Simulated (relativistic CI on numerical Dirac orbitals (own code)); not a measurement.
**Sn V (Sn⁴⁺): levels and lines**

What are the lowest levels and the strongest lines of Sn⁴⁺? One CI run answers it; runs with one setting changed show what the result hangs on.

Method: Dirac-Coulomb-Breit CI, KLI orbitals optimised for each configuration, model QED (radiative potential, 1s self-energy scaled to tabulated hydrogen-like ionisation energies), valence Slater integrals scaled by 0.85, P86 correlation energy added to each configuration. Code: relativistic CI on numerical Dirac orbitals (own code) version 4.

## 1. Starting point

```
ion                       : Sn⁴⁺ (Sn V)
nuclear charge            : 50
electrons                 : 46
isotope                   : A = 120
first configuration typed : [Kr] 4d10
```

The outer shells:

first configuration typed
```
[Kr] core
4d [↑↓][↑↓][↑↓][↑↓][↑↓]
```

## 2. CI with the chosen configurations

The run's settings:

```ini
atom Sn  Z=50  charge=4  electrons=46
nucleus A=120  rms_radius_fm=4.6519
hamiltonian dirac-coulomb  breit=on  qed=on  c_scale=1
orbitals kli  potential=per-configuration
slater_scale 0.85
correlation p86
mixing on
configurations
  [Kr] 4d10
  [Kr] 4d9 5s
  [Kr] 4d9 4f
  [Kr] 4d9 5p
  [Kr] 4d9 5d
  [Kr] 4d9 6s
  [Kr] 4d9 6p
  [Kr] 4d9 6d
  [Kr] 4d9 7s
  [Kr] 4d9 5f
  [Kr] 4d9 7p
  [Kr] 4d9 5g
  [Kr] 4d9 7d
  [Kr] 4d9 6f
end
```

On the command line:

```bash
$ python run_levels.py task.json out
```

task.json lists these runs, among others, and the program works through them in turn.

## 4. Slater integrals scaled by 0.75

Settings: those of step 2 with these lines changed.

```diff
@@ -4,3 +4,3 @@
 orbitals kli  potential=per-configuration
-slater_scale 0.85
+slater_scale 0.75
 correlation p86
```

## 5. No correlation estimate

Settings: those of step 4 with these lines changed.

```diff
@@ -4,4 +4,4 @@
 orbitals kli  potential=per-configuration
-slater_scale 0.75
-correlation p86
+slater_scale 0.85
+correlation none
 mixing on
```

## 6. Without configuration mixing

Settings: those of step 5 with these lines changed.

```diff
@@ -5,4 +5,4 @@
 slater_scale 0.85
-correlation none
-mixing on
+correlation p86
+mixing off
 configurations
```

## 7. Non-relativistic limit (c × 1000)

Settings: those of step 6 with these lines changed.

```diff
@@ -2,3 +2,3 @@
 nucleus A=120  rms_radius_fm=4.6519
-hamiltonian dirac-coulomb  breit=on  qed=on  c_scale=1
+hamiltonian dirac-coulomb  breit=off  qed=off  c_scale=1000
 orbitals kli  potential=per-configuration
@@ -6,3 +6,3 @@
 correlation p86
-mixing off
+mixing on
 configurations
```

(Steps that only read results are left out.)

Q: Predict the outcome of this session. Wanted: lowest level; first excitation; lowest level of the other parity; fastest E1 line; ionisation energy; mean error of paired levels.

As calculated:

| run | time | mean size of shift, levels followed (cm⁻¹) | lowest level | ionisation energy (eV) | mean error to measured (cm⁻¹) |
| --- | --- | --- | --- | --- | --- |
| main run | 1.4 s | 0 | 4d10 1S0 | 76.572 | 8357 |
| Slater integrals scaled by 0.75 | 1.4 s | 351 | 4d10 1S0 | 76.573 | 8394 |
| no correlation estimate | 1.3 s | 6741 | 4d10 1S0 | 75.079 | 3419 |
| without configuration mixing | 1.4 s | 73.0 | 4d10 1S0 | - | 8455 |
| non-relativistic limit (c × 1000) | 0.81 s | 15368 | 4d10 1S0 | - | - |

The measured ionisation energy (NIST) is 77.03 eV.

| quantity | value |
| --- | --- |
| lowest level | 4d10 1S0 |
| first excitation | 4d9 5s 3D3, 189380 cm⁻¹ |
| lowest level of the other parity | 4d9 5p 3P°2, 265045 cm⁻¹ |
| levels in the model | 183 |
| fastest E1 line (by rate) to the lowest level | 17.00 nm, from 4d9 6f 1P°1 |
| ionisation energy | 76.572 eV |
| ionisation energy, measured (NIST) | 77.03 eV |
| mean error of paired levels | 8357 cm⁻¹ over 13 |

What this shows: 4d10 1S0 comes out lowest; its LS label holds 100 % and its jj label 100 %; over the low levels the means are 82 and 87 %, so they are in intermediate coupling. The ionisation energy from the two ground configurations alone is 0.60 % below the measured value. The largest mover is «non-relativistic limit (c × 1000)» (15368 cm⁻¹ on average). The run «no correlation estimate» comes nearer the measured levels than the main run (3419 against 8357 cm⁻¹). The scale of 0.85 was itself chosen against such measured levels. Lifetimes count radiative decay inside the model alone.

**Sources of the measured values.**

From NIST: ionisation energy of Sn⁴⁺ 77.03 ± 0.04 eV.

Run times: 5 timed runs behind this took 0.81 to 1.4 s of wall time each (median 1.4 s), on one thread of Arm Neoverse V1. The hosts were shared with other jobs, which can slow a run.
